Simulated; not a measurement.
# Cl3H3OSiSn: trial inputs and their diagnosis

6 inputs were typed for Cl3H3OSiSn. Each is run as it stands; the log then has to tell whether the result can be used.

Computed with an electronic-structure code, Gaussian basis. Level: the settings change from run to run.

## Step 1: The molecule

The structure was relaxed beforehand with PBE0-D4 in a triple-zeta def2 set. Sn takes a core potential in def2 sets; no spin-orbit term is included.

SMILES `[SiH3][O][Sn]([Cl])([Cl])[Cl]`, 9 atoms, charge 0, spin multiplicity 1.

Atoms are counted from 1 here; the program's logs count them from 0.

Bond lengths: Si1–O2 1.648 Å, Si1–H7 1.482 Å, Si1–H8 1.486 Å, Si1–H9 1.486 Å, O2–Sn3 1.917 Å, Sn3–Cl4 2.290 Å, Sn3–Cl5 2.282 Å, Sn3–Cl6 2.290 Å. Angles: O2–Si1–H7 107.2°, O2–Si1–H8 110.4°, O2–Si1–H9 110.4°, H7–Si1–H8 110.0°, H7–Si1–H9 110.0°, H8–Si1–H9 108.8°, Si1–O2–Sn3 137.1°, O2–Sn3–Cl4 109.4°, O2–Sn3–Cl5 107.3°, O2–Sn3–Cl6 109.4°, Cl4–Sn3–Cl5 110.5°, Cl4–Sn3–Cl6 109.7°, Cl5–Sn3–Cl6 110.5°.

## Step 2: Input 1

in.yaml

```yaml
crystal:
  periodic: [false, false, false]
  atoms:
    - {symbol: Si, position_ang: [0.243477, -1.457952, 0.896651]}
    - {symbol: O, position_ang: [0.730601, -0.195937, -0.045015]}
    - {symbol: Sn, position_ang: [-0.076245, 1.338703, -0.863344]}
    - {symbol: Cl, position_ang: [-1.714194, 0.655579, -2.311057]}
    - {symbol: Cl, position_ang: [1.569682, 2.452531, -1.984159]}
    - {symbol: Cl, position_ang: [-0.989332, 2.673572, 0.758339]}
    - {symbol: H, position_ang: [1.437116, -2.298380, 1.152952]}
    - {symbol: H, position_ang: [-0.798752, -2.253835, 0.197163]}
    - {symbol: H, position_ang: [-0.313951, -0.960581, 2.181472]}
basis:
  gaussian: {orbitals: def2-mTZVPP, fitting: {mean_field: cc-pVTZ-jkfit}}
hamiltonian: {xc: {name: B2GP-PLYP}, pseudopotentials: {relativity: scalar}}
```

Launch:

```
$ dft run in.yaml --threads 4 --pin off --events-out ev --progress --plain --max-ram 11315MiB
```

Log:

```text
Functional definition: B2GP-PLYP
  name "B2GP-PLYP"
  cite "Karton, Tarnopolsky, Lamère, Schatz & Martin, J. Phys. Chem. A 112, 12868 (2008) doi:10.1021/jp801805p"
  cite "Becke, Phys. Rev. A 38, 3098 (1988) doi:10.1103/PhysRevA.38.3098"
  cite "Lee, Yang & Parr, Phys. Rev. B 37, 785 (1988) doi:10.1103/PhysRevB.37.785"
  parameter a = 0.65
  parameter c = 0.36
  exchange = (1 - a)*b88_x + a*exact_x
  correlation = (1 - c)*lyp_c + c*(mp2_os + mp2_ss)
Error: <dir> the basis set cc-pVTZ-JKFIT has no functions for Sn
```

Run time: 0.1 s. Hardware: 4 threads of Intel Xeon Platinum 8488C, shared host.

What is wrong: Refused before any calculation. The fitting set named has no entry for an element of this molecule. Cure: leave the fitting key out, or name a set that covers all elements and suits the basis.

## Step 3: Input 2

in.yaml

```yaml
crystal:
  periodic: [false, false, false]
  atoms:
    - {symbol: Si, position_ang: [0.204167, -1.451848, 0.901209]}
    - {symbol: O, position_ang: [0.699229, -0.210265, -0.052307]}
    - {symbol: Sn, position_ang: [-0.115073, 1.411009, -0.850531]}
    - {symbol: Cl, position_ang: [-1.731674, 0.619627, -2.272194]}
    - {symbol: Cl, position_ang: [1.616084, 2.451613, -2.018797]}
    - {symbol: Cl, position_ang: [-0.983602, 2.613730, 0.745118]}
    - {symbol: H, position_ang: [1.413642, -2.235363, 1.151967]}
    - {symbol: H, position_ang: [-0.836290, -2.281318, 0.229638]}
    - {symbol: H, position_ang: [-0.298201, -0.965721, 2.203969]}
basis:
  gaussian: {orbitals: def2-mTZVPP, fitting: {mean_field: cc-pVTZ-jkfit}}
hamiltonian: {xc: {name: PBE0}, pseudopotentials: {relativity: none}}
accuracy: high
output: {forces: true}
```

Launched as before.

Log:

```text
Functional definition: PBE0
  name "PBE0"
  cite "Adamo & Barone, J. Chem. Phys. 110, 6158 (1999) doi:10.1063/1.478522"
  cite "Perdew, Burke & Ernzerhof, Phys. Rev. Lett. 77, 3865 (1996) doi:10.1103/PhysRevLett.77.3865"
  parent pbe
  parameter a = 0.25
  parameter kappa = 0.804
  parameter beta = 0.06672455060314922
  exchange = (1 - a)*pbe_x(kappa = kappa, mu = beta*pi^2/3) + a*exact_x
  correlation = pbe_c(beta = beta)
Error: <dir> the basis set cc-pVTZ-JKFIT has no functions for Sn
```

Wall time 0.05 s (4 threads of Intel Xeon Platinum 8488C, shared host).

**Diagnosis.** Refused before any calculation. The fitting set named has no entry for an element of this molecule. Cure: leave the fitting key out, or name a set that covers all elements and suits the basis. Its coordinates are also moved off the relaxed structure.

## Step 4: Input 3

in.yaml

```yaml
crystal:
  periodic: [false, false, false]
  atoms:
    - {symbol: Si, position_ang: [0.243477, -1.457952, 0.896651]}
    - {symbol: O, position_ang: [0.730601, -0.195937, -0.045015]}
    - {symbol: Sn, position_ang: [-0.076245, 1.338703, -0.863344]}
    - {symbol: Cl, position_ang: [-1.714194, 0.655579, -2.311057]}
    - {symbol: Cl, position_ang: [1.569682, 2.452531, -1.984159]}
    - {symbol: Cl, position_ang: [-0.989332, 2.673572, 0.758339]}
    - {symbol: H, position_ang: [1.437116, -2.298380, 1.152952]}
    - {symbol: H, position_ang: [-0.798752, -2.253835, 0.197163]}
    - {symbol: H, position_ang: [-0.313951, -0.960581, 2.181472]}
basis:
  gaussian: {orbitals: def2-mTZVP, fitting: {mean_field: cc-pVTZ-jkfit}}
hamiltonian: {xc: {name: r2SCANh}}
accuracy: high
```

Same command.

Log:

```text
Functional definition: r2SCANh
  name "r2SCANh"
  cite "Bursch, Neugebauer, Ehlert & Grimme, J. Chem. Phys. 156, 134105 (2022) doi:10.1063/5.0086040"
  cite "Furness, Kaplan, Ning, Perdew & Sun, J. Phys. Chem. Lett. 11, 8208 (2020) doi:10.1021/acs.jpclett.0c02405"
  cite "Furness, Kaplan, Ning, Perdew & Sun, J. Phys. Chem. Lett. 11, 9248 (2020) doi:10.1021/acs.jpclett.0c03077"
  parent r2scan
  parameter a = 0.1
  parameter k0 = 0.174
  parameter k1 = 0.065
  parameter a1 = 4.9479
  exchange = (1 - a)*r2scan_x(k0 = k0, k1 = k1, a1 = a1) + a*exact_x
  correlation = r2scan_c
Error: <dir> the basis set cc-pVTZ-JKFIT has no functions for Sn
```

Wall time 0.2 s (4 threads of Intel Xeon Platinum 8488C, shared host).

What is wrong: Refused before any calculation. The fitting set named has no entry for an element of this molecule. Cure: leave the fitting key out, or name a set that covers all elements and suits the basis.

## Step 5: Input 4

in.yaml

```yaml
crystal:
  periodic: [false, false, false]
  atoms:
    - {symbol: Si, position_ang: [0.421354, -1.366383, 0.857255]}
    - {symbol: O, position_ang: [0.830158, -0.544154, 0.029967]}
    - {symbol: Sn, position_ang: [-0.203311, 1.294829, -0.757890]}
    - {symbol: Cl, position_ang: [-1.805783, 0.512997, -2.540135]}
    - {symbol: Cl, position_ang: [1.463922, 2.384366, -1.786694]}
    - {symbol: Cl, position_ang: [-0.838073, 2.446672, 0.810039]}
    - {symbol: H, position_ang: [1.308336, -2.172479, 1.172403]}
    - {symbol: H, position_ang: [-0.872897, -2.292103, -0.079727]}
    - {symbol: H, position_ang: [-0.314019, -1.160432, 2.256729]}
basis:
  gaussian: {orbitals: x2c-TZVPPall}
magnetization: {spin_polarized: true, initial_magnetization: 2}
hamiltonian: {xc: {name: HSE06}, pseudopotentials: {relativity: none}}
accuracy: high
scf: {lower_state_search: off}
multiplicity: 3
output: {forces: true}
```

Same command.

Log:

```text
Error: YAML parse error: error: line 19 column 1: unknown field `multiplicity`, expected one of crystal, accuracy, basis, kpoints, hamiltonian, magnetization, projection, total_charge, correlation, batch, efield, external_charges, scf, relax, neb, saddle, md, ramp, phonons, dielectric, real_time, elastic, magnetic_configurations, gw, evaluate, workflow, output, checkpoint, execution
  --> <input>:19:1
   |
17 | accuracy: high
18 | scf: {lower_state_search: off}
19 | multiplicity: 3
   | ^ unknown field `multiplicity`, expected one of crystal, accuracy, basis, kpoints, hamiltonian, magnetization, projection, total_charge, correlation, batch, efield, external_charges, scf, relax, neb, saddle, md, ramp, phonons, dielectric, real_time, elastic, magnetic_configurations, gw, evaluate, workflow, output, checkpoint, execution
20 | output: {forces: true}
   |
```

It took 0.05 s on 4 threads of Intel Xeon Platinum 8488C, shared host.

Diagnosis: Refused before any calculation. The input holds a key that doesn't belong there. It also asks for charge 0 and multiplicity 3, another species or state than the molecule above. Its coordinates are also moved off the relaxed structure (shortest distance 1.24 Å, against 1.48 Å), and have to be restored too. Cure: remove the key, or spell it as the input reference has it, and set charge and spin to those of the species named.

## Step 6: Input 5

in.yaml

```yaml
crystal:
  periodic: [false, false, false]
  atoms:
    - {symbol: Si, position_ang: [0.535650, -3.207495, 1.972632]}
    - {symbol: O, position_ang: [1.607322, -0.431061, -0.099034]}
    - {symbol: Sn, position_ang: [-0.167738, 2.945147, -1.899357]}
    - {symbol: Cl, position_ang: [-3.771228, 1.442274, -5.084326]}
    - {symbol: Cl, position_ang: [3.453300, 5.395568, -4.365149]}
    - {symbol: Cl, position_ang: [-2.176531, 5.881858, 1.668346]}
    - {symbol: H, position_ang: [3.161655, -5.056435, 2.536494]}
    - {symbol: H, position_ang: [-1.757254, -4.958437, 0.433759]}
    - {symbol: H, position_ang: [-0.690693, -2.113277, 4.799238]}
basis:
  gaussian: {orbitals: def2-SVP, final_grid: {core_spheres: 20, valence_spheres: 16, degree: 47}}
hamiltonian: {xc: {name: SPW92}}
scf: {lower_state_search: off}
```

Launched as before.

Log:

```text
Functional definition: SPW92
  name "SPW92"
  cite "Dirac, Proc. Camb. Phil. Soc. 26, 376 (1930) doi:10.1017/S0305004100016108"
  cite "Slater, Phys. Rev. 81, 385 (1951) doi:10.1103/PhysRev.81.385"
  cite "Perdew & Wang, Phys. Rev. B 45, 13244 (1992) doi:10.1103/PhysRevB.45.13244"
  exchange = slater_x
  correlation = pw_c
these checks for a lower state are left out or cut short: stability, starts, cluster_reference, orbital_swaps, neighbouring_geometries, increment
1389 factors; their error is unknown
mean field evaluation 1: about -53096.6802 eV, gradient 1.0e2 eV
mean field evaluation 2: about -51289.0194 eV, gradient 3.0e2 eV
mean field evaluation 4: about -52569.3293 eV, gradient 2.0e2 eV
mean field evaluation 8: about -53148.9715 eV, gradient 3.3e1 eV
mean field evaluation 16: about -53153.3415 eV, gradient 8.0e0 eV
mean field evaluation 32: about -53153.4794 eV, gradient 4.9e-2 eV
mean field evaluation 64: about -53153.4853 eV, gradient 2.9e-4 eV
mean field -53153.48532730 eV, -1953.3545570518 hartree, gradient 2.9e-6 eV, S^2 0.000000; 0 other end points of the search recorded, 0 dependent functions left out
reference -53153.48539298 eV, -1953.3545594655 hartree; 49, 49 occupied and 78, 78 virtual orbitals, 1389 factors
Total energy: -53153.48539298 eV, -1953.3545594655 hartree
Checks for a lower state left out: stability, starts, cluster_reference, orbital_swaps, neighbouring_geometries, increment
```

Wall time 2.7 s (4 threads of Intel Xeon Platinum 8488C, shared host).

Diagnosis: It ended without an error, which proves nothing about the input. The geometry is stretched to more than twice its size. The shortest distance is 3.26 Å (Si1–H7), against 1.48 Å in the relaxed molecule. Its energy is no property of the relaxed molecule. Cure: use the relaxed coordinates.

## Step 7: Input 6

in.yaml

```yaml
crystal:
  periodic: [true, true, true]
  atoms:
    - {symbol: Si, position_ang: [0.243477, -1.457952, 0.896651]}
    - {symbol: O, position_ang: [0.730601, -0.195937, -0.045015]}
    - {symbol: Sn, position_ang: [-0.076245, 1.338703, -0.863344]}
    - {symbol: Cl, position_ang: [-1.714194, 0.655579, -2.311057]}
    - {symbol: Cl, position_ang: [1.569682, 2.452531, -1.984159]}
    - {symbol: Cl, position_ang: [-0.989332, 2.673572, 0.758339]}
    - {symbol: H, position_ang: [1.437116, -2.298380, 1.152952]}
    - {symbol: H, position_ang: [-0.798752, -2.253835, 0.197163]}
    - {symbol: H, position_ang: [-0.313951, -0.960581, 2.181472]}
basis:
  gaussian: {orbitals: def2-mTZVP, final_grid: {core_spheres: 8, valence_spheres: 7, degree: 23}, nuclear_model: gaussian}
hamiltonian: {xc: {name: PBE-QIDH}}
```

The command is unchanged.

Log:

```text
Error: YAML parse error: error: line 2 column 3: crystal: missing field `lattice` (a structure is typed as `lattice` and `atoms`, a molecule's as `atoms` in Å alone, or read from a run's directory, `checkpoint`)
 --> <input>:2:3
  |
1 | crystal:
2 |   periodic: [true, true, true]
  |   ^ crystal: missing field `lattice` (a structure is typed as `lattice` and `atoms`, a molecule's as `atoms` in Å alone, or read from a run's directory, `checkpoint`)
3 |   atoms:
4 |     - {symbol: Si, position_ang: [0.243477, -1.457952, 0.896651]}
  |
```

Wall time 0.05 s (4 threads of Intel Xeon Platinum 8488C, shared host).

**Diagnosis.** The program refused the input. The molecule is marked periodic without a cell. Cure: set periodic to false, or give a lattice.

## Step 8: How the tries ended

```tsv
input	level	ended	cause	time
1	B2GP-PLYP/def2-mTZVPP	refused	the fitting set named has no entry for an element of this molecule	0.1 s
2	PBE0/def2-mTZVPP	refused	the fitting set named has no entry for an element of this molecule	0.05 s
3	r2SCANh/def2-mTZVP	refused	the fitting set named has no entry for an element of this molecule	0.2 s
4	HSE06/x2c-TZVPPall	refused	the input holds a key that doesn't belong there	0.05 s
5	SPW92/def2-SVP	converged	the geometry is stretched to more than twice its size	2.7 s
6	PBE-QIDH/def2-mTZVP	refused	the molecule is marked periodic without a cell	0.05 s
```

In words: 5 refused, 1 converged. A refusal costs next to no computing time. The dangerous case is the input that converges on a wrong geometry, charge, spin, basis or grid: often only a look at the input shows it.
